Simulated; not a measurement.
# Ru: single points about a listed cell, part 2 of 2

A set of self-consistent runs on Ru under random distortions, swapped elements, distortions that keep the symmetry, other functionals, to map its energy surface near the listed cell.

DFT PBE, scalar-relativistic, plane waves, PAW.

## (6) A change within the space group

Against the listed cell: strain xx, yy, zz, yz, xz, xy = -0.7, -0.7, -6.7, +0.0, +0.0, +0.0 %.

Input file input.yaml:

```yaml
crystal:
  lattice:
    - [2.6866963909, 0.0, 0.0]
    - [-1.3433481955, 2.3267473268, 0.0]
    - [0.0, 0.0, 3.994755786]
  atoms:
    - { symbol: Ru, position: [0.3333333333, 0.6666666667, 0.25] }
    - { symbol: Ru, position: [0.6666666667, 0.3333333333, 0.75] }
basis:
  ecutwfc: 420
kpoints:
  mp_grid: { grid: [18, 18, 10] }
hamiltonian:
  xc: pbe
scf:
  occupations: { method: gaussian, width: 0.1 }
output:
  forces: true
  stress: true
  eigenvalues: true
```

Launch:

```bash
> dft run input.yaml --threads 1 --pin off --max-ram 1331MiB --backend cpu --events-out ev --progress --plain --runs-dir out
```

Output, cut to the lines that bear on the results:

```text
Warning: RAYON_NUM_THREADS=1 ignored (pool sized by the plan → 1); use --threads N
[...]
Pseudopotentials: kind: paw
Pseudopotential: Ru, paw, valence charge 16, recommended cutoff 420 eV (normal), Ru.paw
Functional definition: PBE
[...]
Crystal: 2 atoms, lattice volume = 24.972 Å³
Basis set: ecut = 420 eV, 487 PW (Γ), exchange–correlation on 36×36×54 points (8 copies of the dense FFT grid, shifted against one another)
Bands: 20, of which v1, the nominal top of the filled ones, is band 16 counted from 1 (15 counted from 0)
Symmetry: 24 space group operations
Space group: P63/mmc (ITA 194), of the structure as read, at distance tolerance 2.9e-5 Å
k-points: 222 of 3240
[...]
SCF iter   1: F=—  HF=-11756.970391 eV  |F-HF|=—  |Δ(HF+E_count)|=         —  Δρ=7.91e-3  dr2=4.01e-3  ethr=1.77e-3  ⟨swp⟩=5.0  Hψ=17374  notcnv=0
[...]
SCF iter   6: F=-11756.972682 eV  HF=-11756.972682 eV  |F-HF|=9.46e-10  |Δ(HF+E_count)|=   4.67e-9  Δρ=6.36e-6  dr2=1.51e-9  ethr=1.12e-10  ⟨swp⟩=2.7  Hψ=16881  notcnv=0
[...]
SCF converged after 6 iterations
Free energy (F): -11756.972682 eV
[...]
E sigma→0 (E₀):  -11756.968607 eV
Entropy (-TS):   -0.008150 eV (-4.075 meV/atom)
Fermi energy:    26.075561 eV
[...]
--- Forces (eV/Å), atoms counted from 1 ---
  atom   1  Ru    -0.00000000     0.00000000     0.00000000
  atom   2  Ru     0.00000000    -0.00000000     0.00000000
[...]
--- Stress (GPa, compression-positive) ---
       28.706182      -0.000000       0.000000
        0.000000      28.706182       0.000000
        0.000000       0.000000      66.347494
  P = ⅓ Tr σ = 41.2533 GPa (412.533 kbar)
--- Band table (eV; the first three rows and the last of 222) ---
  k-point 0: bands = ["-47.2981", "-46.9372", "-18.0547", "-16.8216", "-16.8216", "-16.5218", "-16.5218", "-16.3690", "17.5807", "19.0284", "22.9965", "22.9965", "23.9323", "23.9323", "23.9525", "23.9525", "23.9551", "27.3670", "27.3670", "28.2794"]
[...]
```

It took 5.3 s on 1 thread of an Arm CPU, shared host; peak memory 0.35 GiB.

## (7) Changed: xc rpbe, n_extra_bands 8, dr2_threshold 1.0e-05, ecutwfc left out

input.yaml: that of step 6 with these lines changed.

```diff
@@ -8,4 +8,2 @@
     - { symbol: Ru, position: [0.6666666667, 0.3333333333, 0.75] }
-basis:
-  ecutwfc: 420
 kpoints:
@@ -13,8 +11,10 @@
 hamiltonian:
-  xc: pbe
+  xc: rpbe
 scf:
   occupations: { method: gaussian, width: 0.1 }
+  n_extra_bands: 8
+  convergence: { dr2_threshold: 1.0e-05 }
 output:
   forces: true
+  eigenvalues: true
   stress: true
-  eigenvalues: true
```

Launch:

```bash
> dft run input.yaml --threads 1 --pin off --max-ram 1331MiB --backend cpu --events-out ev --progress --plain --runs-dir out
```

Output, cut to the lines that bear on the results:

```text
Warning: scf.convergence.dr2_threshold = 1e-5 eV is looser than this run's default, which is 1e-7 eV or tighter. The error in the forces grows as the threshold's square root, so leave the key out unless less accurate forces are enough
Warning: output.stress: scf.convergence.dr2_threshold = 1e-5 eV is looser than the 2e-10 eV advised for a printed stress (1e-10 eV for each atom of the cell: 2). What an SCF threshold leaves in a stress goes as its square root, and in the free energy as the threshold itself, and one [...]
Warning: RAYON_NUM_THREADS=1 ignored (pool sized by the plan → 1); use --threads N
scf.n_extra_bands = 8 over 16 filled bands (N_el = 32.0): the run solves 24 bands
[...]
Pseudopotentials: kind: paw
Pseudopotential: Ru, paw, valence charge 16, recommended cutoff 420 eV (normal), Ru.paw
Functional definition: RPBE
[...]
Crystal: 2 atoms, lattice volume = 24.972 Å³
Basis set: ecut = 420 eV, 487 PW (Γ), exchange–correlation on 36×36×54 points (8 copies of the dense FFT grid, shifted against one another)
Bands: 24, of which v1, the nominal top of the filled ones, is band 16 counted from 1 (15 counted from 0)
Symmetry: 24 space group operations
Space group: P63/mmc (ITA 194), of the structure as read, at distance tolerance 2.9e-5 Å
k-points: 222 of 3240
[...]
SCF iter   1: F=—  HF=-11771.470462 eV  |F-HF|=—  |Δ(HF+E_count)|=         —  Δρ=7.82e-3  dr2=3.34e-3  ethr=1.77e-3  ⟨swp⟩=5.0  Hψ=23762  notcnv=0  defer=39
[...]
SCF iter   6: F=-11771.472788 eV  HF=-11771.472788 eV  |F-HF|=7.09e-10  |Δ(HF+E_count)|=  7.68e-10  Δρ=1.18e-5  dr2=7.89e-9  ethr=3.26e-10  ⟨swp⟩=5.2  Hψ=19461  notcnv=0
[...]
SCF converged after 6 iterations
Free energy (F): -11771.472788 eV
[...]
E sigma→0 (E₀):  -11771.468715 eV
Entropy (-TS):   -0.008147 eV (-4.074 meV/atom)
Fermi energy:    26.149040 eV
[...]
--- Forces (eV/Å), atoms counted from 1 ---
  atom   1  Ru    -0.00000000     0.00000000     0.00000000
  atom   2  Ru     0.00000000    -0.00000000     0.00000000
[...]
--- Stress (GPa, compression-positive) ---
       33.434848       0.000000       0.000000
        0.000000      33.434848       0.000000
        0.000000       0.000000      71.460459
  P = ⅓ Tr σ = 46.1101 GPa (461.101 kbar)
--- Band table (eV; the first three rows and the last of 222) ---
  k-point 0: bands = ["-47.2300", "-46.8694", "-17.9869", "-16.7563", "-16.7563", "-16.4568", "-16.4568", "-16.3029", "17.6811", "19.1131", "23.0750", "23.0750", "24.0071", "24.0071", "24.0291", "24.0291", "24.0317", "27.4367", "27.4367", "28.3669", "38.3460", "40.6025", "44.2539", "44.6748"]
[...]
```

Wall time 6.6 s (1 thread of an Arm CPU, shared host); peak memory 0.36 GiB.

| run | ending | energy change | pressure (GPa) | gap (eV) | force (eV/Å) | cycles | time |
| --- | --- | --- | --- | --- | --- | --- | --- |
| step 6 | converged | - | 41.3 | 0.00 | 0.00 | 6 | 5.3 s |
| variant | converged | not comparable | 46.1 | 0.00 | 0.00 | 6 | 6.6 s |

Total energies don't compare across a change of functional; the pressure goes from 41.3 to 46.1 GPa. At this fixed cell a higher pressure means that this functional prefers a larger volume than the reference.

## (8) Random moves and strain, cell strained

The change: strain xx, yy, zz, yz, xz, xy = -1.8, -0.8, -1.3, +0.4, -0.1, -0.4 %; atoms moved by 0.10 Å root mean square, at most 0.10 Å.

Input file input.yaml:

```yaml
crystal:
  lattice:
    - [2.657771396, -0.0099032256, -0.0037881191]
    - [-1.3374621429, 2.3299180385, 0.0113140892]
    - [-0.00599466, 0.017213238, 4.226749128]
  atoms:
    - { symbol: Ru, position: [0.3314462843, 0.6595442051, 0.2730014713] }
    - { symbol: Ru, position: [0.6685537157, 0.3404557949, 0.7269985287] }
basis:
  ecutwfc: 420
kpoints:
  mp_grid: { grid: [16, 16, 10] }
hamiltonian:
  xc: pbe
scf:
  occupations: { method: gaussian, width: 0.1 }
output:
  forces: true
  stress: true
  eigenvalues: true
```

Launch:

```bash
> dft run input.yaml --threads 1 --pin off --max-ram 1331MiB --backend cpu --events-out ev --progress --plain --runs-dir out
```

Output, cut to the lines that bear on the results:

```text
Warning: RAYON_NUM_THREADS=1 ignored (pool sized by the plan → 1); use --threads N
[...]
Pseudopotentials: kind: paw
Pseudopotential: Ru, paw, valence charge 16, recommended cutoff 420 eV (normal), Ru.paw
Functional definition: PBE
[...]
Crystal: 2 atoms, lattice volume = 26.117 Å³
Basis set: ecut = 420 eV, 537 PW (Γ), exchange–correlation on 36×36×60 points (8 copies of the dense FFT grid, shifted against one another)
Bands: 20, of which v1, the nominal top of the filled ones, is band 16 counted from 1 (15 counted from 0)
Symmetry: 2 space group operations
Space group: P-1 (ITA 2), of the structure as read, at distance tolerance 3.0e-5 Å
k-points: 1284 of 2560
[...]
SCF iter   1: F=—  HF=-11756.985500 eV  |F-HF|=—  |Δ(HF+E_count)|=         —  Δρ=7.22e-3  dr2=2.89e-3  ethr=1.77e-3  ⟨swp⟩=5.0  Hψ=100048  notcnv=0
[...]
SCF iter   6: F=-11756.988162 eV  HF=-11756.988162 eV  |F-HF|=1.04e-8  |Δ(HF+E_count)|=   4.22e-8  Δρ=8.38e-6  dr2=1.64e-8  ethr=3.13e-10  ⟨swp⟩=5.0  Hψ=102307  notcnv=0
[...]
SCF converged after 6 iterations
Free energy (F): -11756.988162 eV
[...]
E sigma→0 (E₀):  -11756.984123 eV
Entropy (-TS):   -0.008078 eV (-4.039 meV/atom)
Fermi energy:    24.738791 eV
[...]
--- Forces (eV/Å), atoms counted from 1 ---
  atom   1  Ru    -0.05486561     0.38213866    -3.32091773
  atom   2  Ru     0.05486561    -0.38213866     3.32091773
[...]
--- Stress (GPa, compression-positive) ---
       27.158386       1.188461       0.579649
        1.188461      19.565051      -3.277952
        0.579649      -3.277952      33.853191
  P = ⅓ Tr σ = 26.8589 GPa (268.589 kbar)
--- Band table (eV; the first three rows and the last of 1284) ---
  k-point 0: bands = ["-48.5891", "-48.2833", "-19.2014", "-18.1066", "-18.0775", "-17.8641", "-17.8273", "-17.7653", "16.4956", "17.9931", "21.6230", "21.8379", "21.9602", "22.2231", "22.2428", "23.4809", "23.6391", "25.9127", "26.2485", "26.3083"]
[...]
```

Wall time 32 s (1 thread of an Arm CPU, shared host); peak memory 0.75 GiB.

## (9) Summary of results

This closing draws on all 2 parts.

```
step                                                case  energy (meV/atom)  pressure (GPa)  largest force (eV/Å)  gap on the mesh (eV)
   2                    functional and cell changed: LDA                n/a            34.4                  0.00                  0.00
   4  substitution of an element, cell strained: Ru → Mo                n/a            24.7                  0.00                  0.00
   6                     a change within the space group               +0.0            41.3                  0.00                  0.00
   8              random moves and strain, cell strained              -7.8*            26.9                  3.34                  0.00
```

Energies are counted from step 6, with the smearing taken to zero; a star marks another k mesh, which can shift energies by itself, so starred rows don't rank against the others. Other atoms or functionals have another zero of energy (n/a). A gap of 0.00 means none on the mesh at this level.

What this shows: Among the distorted cells of the listed formula and level the largest force, 3.34 eV/Å, comes in step 8, shared by 2 atoms. The distorted cells of the listed formula and level show no gap on the mesh.
